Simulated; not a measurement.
# SiP2O7: field gradients as cell or settings change

More tests of how the quadrupolar parameters of SiP2O7 respond to changes of cell, atoms or settings. The cell is an entry of the Crystallography Open Database (COD). Planned: ions relaxed at fixed cell; functional r2SCAN at the relaxed positions; a check of accuracy; a check of chi_scale with grid.

Computed with an electronic-structure code (DFT, PBE, plane-wave PAW, default files, scalar-relativistic, frozen cores, as far as a step names no other, unless a step's input says otherwise).

**1. Starting point**

Symmetry: P6_3, No. 173, hexagonal system. The conventional cell has a = 4.716 Å, b = 4.716 Å, c = 11.917 Å, α = 90.00°, β = 90.00°, γ = 120.00°. Around Si (site symmetry 3) lie 6 O at 1.70 to 1.77 Å. Around P (site symmetry 3) lie 4 O at 1.48 to 1.58 Å. Around P (site symmetry 3) lie 4 O at 1.48 to 1.53 Å. O (site symmetry 3) is surrounded by 2 P at 1.53 to 1.58 Å. O (site symmetry 1) is surrounded by 1 P at 1.48 Å and 1 Si at 1.70 Å.

As a file:

```
Si P O
1.0
     4.71580    0.00000    0.00000
    -2.35790    4.08400    0.00000
     0.00000    0.00000   11.91700
Si P O
2 4 14
Cartesian
  0.0000 0.0000 0.0000
  0.0000 0.0000 5.9585
  2.3579 1.3613 4.6953
  0.0000 2.7227 10.6538
  2.3579 1.3613 1.5850
  0.0000 2.7227 7.5435
  3.6312 0.7270 1.1917
  1.1860 3.5082 7.1502
  2.2707 2.7812 1.1917
  -1.2733 3.3571 7.1502
  1.1719 0.5758 1.1917
  0.0872 1.3028 7.1502
  2.3579 1.3613 3.1103
  0.0000 2.7227 9.0688
  3.7703 1.0659 5.0290
  0.9620 3.7981 10.9875
  1.9075 2.7322 5.0290
  -1.4124 3.0181 10.9875
  1.3959 0.2859 5.0290
  0.4504 1.3518 10.9875
```

The earlier run gave: gap on the mesh 5.26 eV, largest force 4.103 eV/Å, pressure 21.1 GPa.

The printed gradients, by site:

```tsv
site	atoms	first shell	V_zz (10²¹ V/m²)	η	C_Q (MHz)
Si	1, 2	6 O at 1.70–1.77 Å	0.018	0.00	–
P3	3, 4	4 O at 1.48–1.58 Å	5.78	0.00	–
P5	5, 6	4 O at 1.48–1.53 Å	4.26	0.00	–
O7	7, 8, 9, 10, …	1 P at 1.48 Å, 1 Si at 1.77 Å, angle 152°	11.79	0.18	-7.29 (¹⁷O)
O13	13, 14	2 P at 1.53–1.58 Å, angle 180°	16.06	0.00	-9.93 (¹⁷O)
O15	15, 16, 17, 18, …	1 P at 1.48 Å, 1 Si at 1.70 Å, angle 141°	11.40	0.36	-7.05 (¹⁷O)
```

V_zz is the principal component of the electric field gradient with the largest magnitude, η = (V_xx − V_yy)/V_zz and C_Q = eQV_zz/h. Nuclear quadrupole moments: year-2017 set (Pyykkö). A dash under C_Q marks elements without a common quadrupolar isotope.

**2. Ions relaxed at fixed cell**

The input, input.yaml:

```yaml
crystal:
  lattice:
    - [4.7158, 0.0, 0.0]
    - [-2.3579, 4.0840025992, 0.0]
    - [0.0, 0.0, 11.917]
  atoms:
    - { symbol: Si, position: [0.0, 0.0, 0.0] }
    - { symbol: Si, position: [0.0, 0.0, 0.5] }
    - { symbol: P, position: [0.6666666667, 0.3333333333, 0.394] }
    - { symbol: P, position: [0.3333333333, 0.6666666667, 0.894] }
    - { symbol: P, position: [0.6666666667, 0.3333333333, 0.133] }
    - { symbol: P, position: [0.3333333333, 0.6666666667, 0.633] }
    - { symbol: O, position: [0.859, 0.178, 0.1] }
    - { symbol: O, position: [0.681, 0.859, 0.6] }
    - { symbol: O, position: [0.822, 0.681, 0.1] }
    - { symbol: O, position: [0.141, 0.822, 0.6] }
    - { symbol: O, position: [0.319, 0.141, 0.1] }
    - { symbol: O, position: [0.178, 0.319, 0.6] }
    - { symbol: O, position: [0.6666666667, 0.3333333333, 0.261] }
    - { symbol: O, position: [0.3333333333, 0.6666666667, 0.761] }
    - { symbol: O, position: [0.93, 0.261, 0.422] }
    - { symbol: O, position: [0.669, 0.93, 0.922] }
    - { symbol: O, position: [0.739, 0.669, 0.422] }
    - { symbol: O, position: [0.07, 0.739, 0.922] }
    - { symbol: O, position: [0.331, 0.07, 0.422] }
    - { symbol: O, position: [0.261, 0.331, 0.922] }
kpoints:
  mp_grid: { grid: [6, 6, 2] }
scf:
  occupations: { method: fermi_dirac, width: 0.02 }
hamiltonian:
  xc: pbe
  pseudopotentials: { kind: paw, frozen_core: stored }
output:
  forces: true
  stress: true
  populations: true
  efg: { quadrupole_moments_barn: { O: -0.02558 } }
  write_density: true
  write_potential: true
  elf: true
  volumetric_format: npy
relax:
  f_tol: 0.02
  max_steps: 60
```

Command:

```bash
> dft run input.yaml --threads 4 --pin off --max-ram 8192MiB --backend cpu --events-out ev --progress --plain --runs-dir out
```

What it wrote:

```text
[... 1 line left out ...]
Warning: RAYON_NUM_THREADS=4 ignored (pool sized by the plan → 4); use --threads N
Engine: dft, x86_64-unknown-linux-gnu
Pseudopotentials: kind: paw
Pseudopotential: Si, paw, valence charge 4, recommended cutoff 420 eV (normal), Si.paw
Pseudopotential: P, paw, valence charge 5, recommended cutoff 420 eV (normal), P.paw
Pseudopotential: O, paw, valence charge 6, recommended cutoff 420 eV (normal), O.paw
Functional definition: PBE
  parameter kappa = 0.804
  parameter beta = 0.06672455060314922
  exchange = pbe_x(kappa = kappa, mu = beta*pi^2/3)
  correlation = pbe_c(beta = beta)
Crystal: 20 atoms, lattice volume = 229.514 Å³
Basis set: ecut = 420 eV, 4485 PW (Γ), exchange–correlation on 64×64×160 points (8 copies of the dense FFT grid, shifted against one another)
Bands: 76, of which v1, the nominal top of the filled ones, is band 56 counted from 1 (55 counted from 0)
Symmetry: 6 space group operations
Space group: P63 (ITA 173), of the structure as read, at distance tolerance 6.1e-5 Å
k-points: 16 of 72
Non-local potential: Si, projectors of the file, l = 0: 2, l = 1: 2, l = 2: 2
Non-local potential: P, projectors of the file, l = 0: 2, l = 1: 2, l = 2: 2
Non-local potential: O, projectors of the file, l = 0: 2, l = 1: 2, l = 2: 1
PAW form: soft (Blöchl's): semilocal exchange-correlation on the pseudo side does not see the compensation charge
PAW one-centre angular grid: Si, 110 points (default); XC on 64 Gauss nodes
PAW one-centre angular grid: P, 110 points (default); XC on 64 Gauss nodes
PAW one-centre angular grid: O, 110 points (default); XC on 64 Gauss nodes
Initial density: superposition of atomic densities (neutral atoms: chi_scale 0, normalization atom), corrected by the library's trained network
Initial wavefunctions: pseudopotential atomic-orbital guess
Functional: x = pbe(κ = 0.804, μ = 0.2195149727645171), c = pbe(β = 0.06672455060314922)
SCF iter   1: F=—  HF=-12246.166188 eV  |F-HF|=—  |Δ(HF+E_count)|=         —  Δρ=3.95e-3  dr2=4.15e-2  ethr=1.77e-3  ⟨swp⟩=8.0  Hψ=6646  notcnv=0  defer=109
preconditioner: auto → Resta (q_TF=auto, 2.421 Å⁻¹)  ε∞=3.1  [insulator: Δε(μ)=5.433 eV  Ē_g=18.013 eV  σ=0.020 eV  W_gap=1.00  n_scr=50 (ndim 8)  ℏωp=25.9 eV  f_vac=0.198  D(μ)=0.00/eV (n_scr^D=0)  ε∞_Penn≈3.1]
SCF iter   2: F=—  HF=-12246.161691 eV  |F-HF|=—  |Δ(HF+E_count)|=   4.50e-3  Δρ=1.82e-3  dr2=7.71e-3  ethr=3.70e-5  ⟨swp⟩=3.6  Hψ=2370  notcnv=0  defer=222
SCF iter   3: F=—  HF=-12246.161309 eV  |F-HF|=—  |Δ(HF+E_count)|=   3.82e-4  Δρ=6.89e-4  dr2=2.14e-3  ethr=6.88e-6  ⟨swp⟩=3.1  Hψ=1892  notcnv=0  defer=222
SCF iter   4: F=—  HF=-12246.160856 eV  |F-HF|=—  |Δ(HF+E_count)|=   4.53e-4  Δρ=2.23e-4  dr2=1.15e-4  ethr=1.91e-6  ⟨swp⟩=2.7  Hψ=1715  notcnv=0  defer=222
SCF iter   5: F=—  HF=-12246.160857 eV  |F-HF|=—  |Δ(HF+E_count)|=   8.22e-7  Δρ=9.99e-5  dr2=1.75e-5  ethr=1.02e-7  ⟨swp⟩=2.0  Hψ=1822  notcnv=0  defer=222
SCF iter   6: F=-12246.160855 eV  HF=-12246.160856 eV  |F-HF|=7.82e-7  |Δ(HF+E_count)|=   1.62e-6  Δρ=2.93e-5  dr2=1.89e-6  ethr=8.93e-9  ⟨swp⟩=13.1  Hψ=11149  notcnv=0
SCF 1 converged in 6 iterations: F = -12246.160855 eV  dr2 = 1.89e-6
relax step   1: F+E_penalty+E_count = -12246.16085491 eV  Δ(F+E_penalty+E_count) = +0.000e0 eV  max|allowed force component| = 4.103e0 eV/Å  Δτ_max = 0.0000 Å  (6 SCF iters, dr2 threshold 1.00e-5 eV, accepted)
[... 10 lines left out ...]
relax step   2: F+E_penalty+E_count = -12246.63573614 eV  Δ(F+E_penalty+E_count) = -4.749e-1 eV  max|allowed force component| = 2.999e0 eV/Å  Δτ_max = 0.0260 Å  (5 SCF iters, dr2 threshold 1.00e-4 eV, accepted)
[... 20 lines left out ...]
relax step   4: F+E_penalty+E_count = -12248.99050198 eV  Δ(F+E_penalty+E_count) = -7.134e-1 eV  max|allowed force component| = 1.239e0 eV/Å  Δτ_max = 0.2000 Å  (7 SCF iters, dr2 threshold 1.00e-4 eV, accepted)
[... 15 lines left out ...]
relax step   6: F+E_penalty+E_count = -12249.08143259 eV  Δ(F+E_penalty+E_count) = -1.735e-6 eV  max|allowed force component| = 5.873e-2 eV/Å  Δτ_max = 0.0000 Å  (4 SCF iters, accepted)
[... 7 lines left out ...]
relax step   7: F+E_penalty+E_count = -12249.08240429 eV  Δ(F+E_penalty+E_count) = -9.717e-4 eV  max|allowed force component| = 1.630e-2 eV/Å  Δτ_max = 0.0031 Å  (5 SCF iters, accepted)
NSCF: frozen V_eff on 16 k-points
[... 1 line left out ...]
SCF converged after 5 iterations
Free energy (F): -12249.082404 eV
Harris-Foulkes:  -12249.082404 eV  (|F-HF|=2.33e-8)
Internal energy: -12249.082404 eV  (E = F + TS)
E sigma→0 (E₀):  -12249.082404 eV
Fermi energy:    6.790684 eV
--- Per-component energies (eV) ---
  E_band       = -446.954788
  E_kinetic    = 2914.303257
  E_local      = -7494.885233  (includes V_loc(G=0)·N_el)
  E_nonlocal   = 838.180354
  E_hartree    = 2760.333004
  E_xc         = -1403.204649
  E_vxc        = -1674.115015  (∫ρ·V_xc dr)
  E_paw        = -5528.878724  (= ΣΔE_a)
  E_vpaw       = -551.138775  (= ΣTr[D̂ρ^β])
  E_aug_tail   = 0.035465  (compensation charges beyond the density's cutoff)
  E_ewald      = -4334.965879
  E_smearing   = -0.000000  (= −TS)
  E_closure    = -0.000000  (closes the sum)
  Σ components = -12249.082404   (vs F -12249.082404, Δ=0.00e0)
--- Forces (eV/Å), atoms counted from 1 ---
  atom   1  Si     0.00000000     0.00000000    -0.00029572
  atom   2  Si    -0.00000000    -0.00000000    -0.00029572
  atom   3  P      0.00000000    -0.00000000     0.01629376
  atom   4  P      0.00000000     0.00000000     0.01629376
  atom   5  P      0.00000000    -0.00000000    -0.01568591
  atom   6  P      0.00000000     0.00000000    -0.01568591
  atom   7  O      0.00081884    -0.00095786    -0.00062105
  atom   8  O      0.00123895     0.00023020    -0.00062105
  atom   9  O      0.00042011     0.00118806    -0.00062105
  atom  10  O     -0.00081884     0.00095786    -0.00062105
  atom  11  O     -0.00123895    -0.00023020    -0.00062105
  atom  12  O     -0.00042011    -0.00118806    -0.00062105
  atom  13  O     -0.00000000    -0.00000000    -0.00066908
  atom  14  O      0.00000000     0.00000000    -0.00066908
  atom  15  O      0.00001805    -0.00111151     0.00072719
  atom  16  O      0.00097163    -0.00054012     0.00072719
  atom  17  O      0.00095357     0.00057139     0.00072719
  atom  18  O     -0.00001805     0.00111151     0.00072719
  atom  19  O     -0.00097163     0.00054012     0.00072719
  atom  20  O     -0.00095357    -0.00057139     0.00072719
  max |Σ_I F_I| component: 7.71e-5 eV/Å
--- Stress (GPa, compression-positive) ---
        3.546317      -0.000011      -0.000000
        0.000011       3.546317       0.000000
       -0.000000       0.000000       7.982077
  P = ⅓ Tr σ = 5.0249 GPa (50.249 kbar)
--- PAW observables at the nuclei: V_zz in 10²¹ V/m², potentials from the cell's mean, atoms counted from 1 ---
  atom   1  Si V_zz =    +0.227419   η = 0.0000   by run symmetry: allowed
            electrostatic potential = -1353.950709 V   contact ρ = none
  atom   2  Si V_zz =    +0.227419   η = 0.0000   by run symmetry: allowed
            electrostatic potential = -1353.950709 V   contact ρ = none
  atom   3  P  V_zz =    +4.143693   η = 0.0000   by run symmetry: allowed
            electrostatic potential = -1487.803845 V   contact ρ = none
  atom   4  P  V_zz =    +4.143693   η = 0.0000   by run symmetry: allowed
            electrostatic potential = -1487.803845 V   contact ρ = none
  atom   5  P  V_zz =    +4.144232   η = 0.0000   by run symmetry: allowed
            electrostatic potential = -1487.803774 V   contact ρ = none
  atom   6  P  V_zz =    +4.144232   η = 0.0000   by run symmetry: allowed
            electrostatic potential = -1487.803774 V   contact ρ = none
  atom   7  O  V_zz =   +12.470711   η = 0.3032   by run symmetry: allowed   C_q = -7.7134 MHz
            electrostatic potential = -620.017589 V   contact ρ = none
  atom   8  O  V_zz =   +12.470711   η = 0.3032   by run symmetry: allowed   C_q = -7.7134 MHz
            electrostatic potential = -620.017589 V   contact ρ = none
  atom   9  O  V_zz =   +12.470711   η = 0.3032   by run symmetry: allowed   C_q = -7.7134 MHz
            electrostatic potential = -620.017589 V   contact ρ = none
  atom  10  O  V_zz =   +12.470711   η = 0.3032   by run symmetry: allowed   C_q = -7.7134 MHz
            electrostatic potential = -620.017589 V   contact ρ = none
  atom  11  O  V_zz =   +12.470711   η = 0.3032   by run symmetry: allowed   C_q = -7.7134 MHz
            electrostatic potential = -620.017589 V   contact ρ = none
  atom  12  O  V_zz =   +12.470711   η = 0.3032   by run symmetry: allowed   C_q = -7.7134 MHz
            electrostatic potential = -620.017589 V   contact ρ = none
  atom  13  O  V_zz =   +16.406648   η = 0.0000   by run symmetry: allowed   C_q = -10.1479 MHz
            electrostatic potential = -618.935779 V   contact ρ = none
  atom  14  O  V_zz =   +16.406648   η = 0.0000   by run symmetry: allowed   C_q = -10.1479 MHz
            electrostatic potential = -618.935779 V   contact ρ = none
  atom  15  O  V_zz =   +12.470692   η = 0.3033   by run symmetry: allowed   C_q = -7.7134 MHz
            electrostatic potential = -620.017625 V   contact ρ = none
  atom  16  O  V_zz =   +12.470692   η = 0.3033   by run symmetry: allowed   C_q = -7.7134 MHz
            electrostatic potential = -620.017625 V   contact ρ = none
  atom  17  O  V_zz =   +12.470692   η = 0.3033   by run symmetry: allowed   C_q = -7.7134 MHz
            electrostatic potential = -620.017625 V   contact ρ = none
  atom  18  O  V_zz =   +12.470692   η = 0.3033   by run symmetry: allowed   C_q = -7.7134 MHz
            electrostatic potential = -620.017625 V   contact ρ = none
  atom  19  O  V_zz =   +12.470692   η = 0.3033   by run symmetry: allowed   C_q = -7.7134 MHz
            electrostatic potential = -620.017625 V   contact ρ = none
  atom  20  O  V_zz =   +12.470692   η = 0.3033   by run symmetry: allowed   C_q = -7.7134 MHz
            electrostatic potential = -620.017625 V   contact ρ = none
--- Band table (eV; the first three rows and the last of 16) ---
[... 4 lines left out ...]
--- Relaxed structure (7 steps of the walk, 7 accepted, 0 SCFs on fresh bases) ---
  F+E_penalty+E_count = -12249.08240429 eV   max|allowed force component| = 1.630e-2 eV/Å
  atoms:
    - { symbol: Si, position: [-5.516533004252061e-19, -4.635863953860885e-19, 0.010400355780745135] }
    - { symbol: Si, position: [-5.516533004251929e-19, -4.635863953860865e-19, 0.5104003557807452] }
    - { symbol: P, position: [0.6666666666666667, 0.3333333333333333, 0.3911776184328356] }
    - { symbol: P, position: [0.3333333333333333, 0.6666666666666667, 0.8911776184328359] }
    - { symbol: P, position: [0.6666666666666667, 0.3333333333333333, 0.12962306655403652] }
    - { symbol: P, position: [0.3333333333333333, 0.6666666666666667, 0.6296230665540364] }
    - { symbol: O, position: [0.9450060968793387, 0.273454497861701, 0.0971666318800379] }
    - { symbol: O, position: [0.6715515990176377, 0.9450060968793388, 0.5971666318800379] }
    - { symbol: O, position: [0.7265455021382992, 0.6715515990176377, 0.0971666318800379] }
    - { symbol: O, position: [0.05499390312066138, 0.7265455021382988, 0.5971666318800379] }
    - { symbol: O, position: [0.32844840098236244, 0.054993903120661436, 0.0971666318800379] }
    - { symbol: O, position: [0.27345449786170095, 0.32844840098236244, 0.5971666318800379] }
    - { symbol: O, position: [0.6666666666666667, 0.3333333333333333, 0.2604010420701764] }
    - { symbol: O, position: [0.3333333333333333, 0.6666666666666667, 0.7604010420701766] }
    - { symbol: O, position: [0.9450166157454212, 0.27346308506693123, 0.4236326738406976] }
    - { symbol: O, position: [0.6715535306784899, 0.9450166157454211, 0.9236326738406977] }
    - { symbol: O, position: [0.7265369149330687, 0.6715535306784899, 0.4236326738406976] }
    - { symbol: O, position: [0.05498338425457888, 0.7265369149330688, 0.9236326738406977] }
    - { symbol: O, position: [0.32844646932151017, 0.054983384254578896, 0.4236326738406976] }
    - { symbol: O, position: [0.2734630850669313, 0.32844646932151017, 0.9236326738406977] }
--- Löwdin populations: 20 sites ---
  site symbol       q [e]
     0     Si      2.3256
     1     Si      2.3256
     2      P      2.7405
     3      P      2.7405
     4      P      2.7404
     5      P      2.7404
     6      O      6.7497
     7      O      6.7497
     8      O      6.7497
     9      O      6.7497
    10      O      6.7497
    11      O      6.7497
    12      O      6.7463
    13      O      6.7463
    14      O      6.7497
    15      O      6.7497
    16      O      6.7497
    17      O      6.7497
    18      O      6.7497
    19      O      6.7497
  spilling = 0.016945 (of n_electrons = 112.000000)
```

It took 37 s on 4 threads of Intel Xeon Platinum 8259CL at 2.50GHz (Skylake/Cascade Lake), shared host; peak memory 0.9 GiB.

The steps of the relaxation:

| step | energy change (eV) | largest force component (eV/Å) |
| --- | --- | --- |
| 1 | 0.0000 | 4.103 |
| 2 | -0.4749 | 2.999 |
| 3 | -2.1162 | 1.022 |
| 4 | -2.8296 | 1.239 |
| 5 | -2.9206 | 0.058 |
| 6 | -2.9206 | 0.059 |
| 7 | -2.9215 | 0.016 |

Atom 8 and its like (O) moved farthest, 0.431 Å; the mean move was 0.170 Å.

The run ends with gap on the mesh 6.23 eV, largest force 0.016 eV/Å, pressure 5.0 GPa.

Beside the values of step 1 (V_zz in 10²¹ V/m²):

| site | atoms | V_zz, step 1 | V_zz, step 2 | η, step 1 | η, step 2 |
| --- | --- | --- | --- | --- | --- |
| Si | 1, 2 | 0.018 | 0.23 | 0.00 | 0.00 |
| P3 | 3, 4 | 5.78 | 4.14 | 0.00 | 0.00 |
| P5 | 5, 6 | 4.26 | 4.14 | 0.00 | 0.00 |
| O7 | 7, 8, 9, … | 11.79 | 12.47 | 0.18 | 0.30 |
| O13 | 13, 14 | 16.06 | 16.41 | 0.00 | 0.00 |
| O15 | 15, 16, 17, … | 11.40 | 12.47 | 0.36 | 0.30 |

The printed gradients, by site:

| site | atoms | first shell | V_zz (10²¹ V/m²) | η | C_Q (MHz) |
| --- | --- | --- | --- | --- | --- |
| Si | 1, 2 | 6 O at 1.77 Å | 0.23 | 0.00 | – |
| P | 3, 4, 5, 6 | 4 O at 1.52–1.56 Å | 4.14 | 0.00 | – |
| O7 | 7, 8, 9, 10, … | 1 P at 1.52 Å, 1 Si at 1.77 Å, angle 137° | 12.47 | 0.30 | -7.71 (¹⁷O) |
| O13 | 13, 14 | 2 P at 1.56 Å, angle 180° | 16.41 | 0.00 | -10.1 (¹⁷O) |

Direction of the V_zz axis (Cartesian unit vector):

```
site  atom     x      y      z
  Si     1  0.00   0.00   1.00
   P     3  0.00   0.00   1.00
  O7     7  0.86  -0.34  -0.38
 O13    13  0.00   0.00   1.00
```

The sizes of the gradients above 0.15 moved by 8 % in the median, over a factor of two at the site that moves most (small gradients counted from 0.15; Si, 0.018 to 0.23). With rigid cores the core electrons don't respond to the crystal's field.

Density in a lattice plane of the grid's cell (edges 4.72 and 11.92 Å, at 0.328 of the third edge), which holds P and O.

Values in e/Å³, 12 rows by 6 columns:
```
0.11 2.96 6.16 0.18 0.02 0.04
0.03 0.15 0.16 0.03 0.01 0.01
0.02 0.05 0.02 0.00 0.00 0.00
0.05 0.37 0.49 0.05 0.01 0.02
0.11 2.68 5.70 0.18 0.02 0.04
0.39 0.20 0.16 0.10 0.10 0.19
6.44 0.33 0.12 0.62 0.19 2.00
0.17 0.04 0.03 0.34 1.27 0.37
0.02 0.01 0.02 0.77 7.26 0.68
0.51 0.08 0.05 0.37 0.56 0.55
5.95 0.33 0.12 0.50 0.45 1.68
0.16 0.32 0.37 0.07 0.04 0.08
```
Columns run along the first of these edges and rows up along the second, over one cell in 6 and 12 even steps from the bottom left corner. Atoms in the plane (fractional): P at (0.67, 0.39), P at (0.67, 0.13), O at (0.27, 0.60), O at (0.67, 0.26), O at (0.27, 0.92).

ELF in the same plane.

Values, 12 rows by 6 columns:
```
0.10 0.77 0.66 0.65 0.00 0.02
0.03 0.23 0.43 0.14 0.00 0.00
0.05 0.08 0.01 0.00 0.00 0.00
0.05 0.60 0.75 0.32 0.00 0.01
0.08 0.76 0.70 0.59 0.00 0.01
0.54 0.09 0.12 0.05 0.12 0.35
0.64 0.56 0.12 0.45 0.02 0.83
0.43 0.13 0.03 0.30 0.81 0.20
0.02 0.00 0.06 0.80 0.27 0.76
0.76 0.29 0.06 0.26 0.26 0.37
0.67 0.49 0.09 0.39 0.11 0.81
0.13 0.32 0.53 0.03 0.04 0.08
```
Columns run along the first of these edges and rows up along the second, over one cell in 6 and 12 even steps from the bottom left corner. Atoms in the plane (fractional): P at (0.67, 0.39), P at (0.67, 0.13), O at (0.27, 0.60), O at (0.67, 0.26), O at (0.27, 0.92).

Both are smooth fields of the valence electrons: close to the nuclei they are not physical.

The highest ELF values outside the cores: 0.88 beside O, off the lines to its neighbours, 0.6 Å from O; 0.87 on the O–Si line, 0.6 Å from O; 0.84 on the O–P line, 0.7 Å from O.

(Part 1 of 4 ends here.)
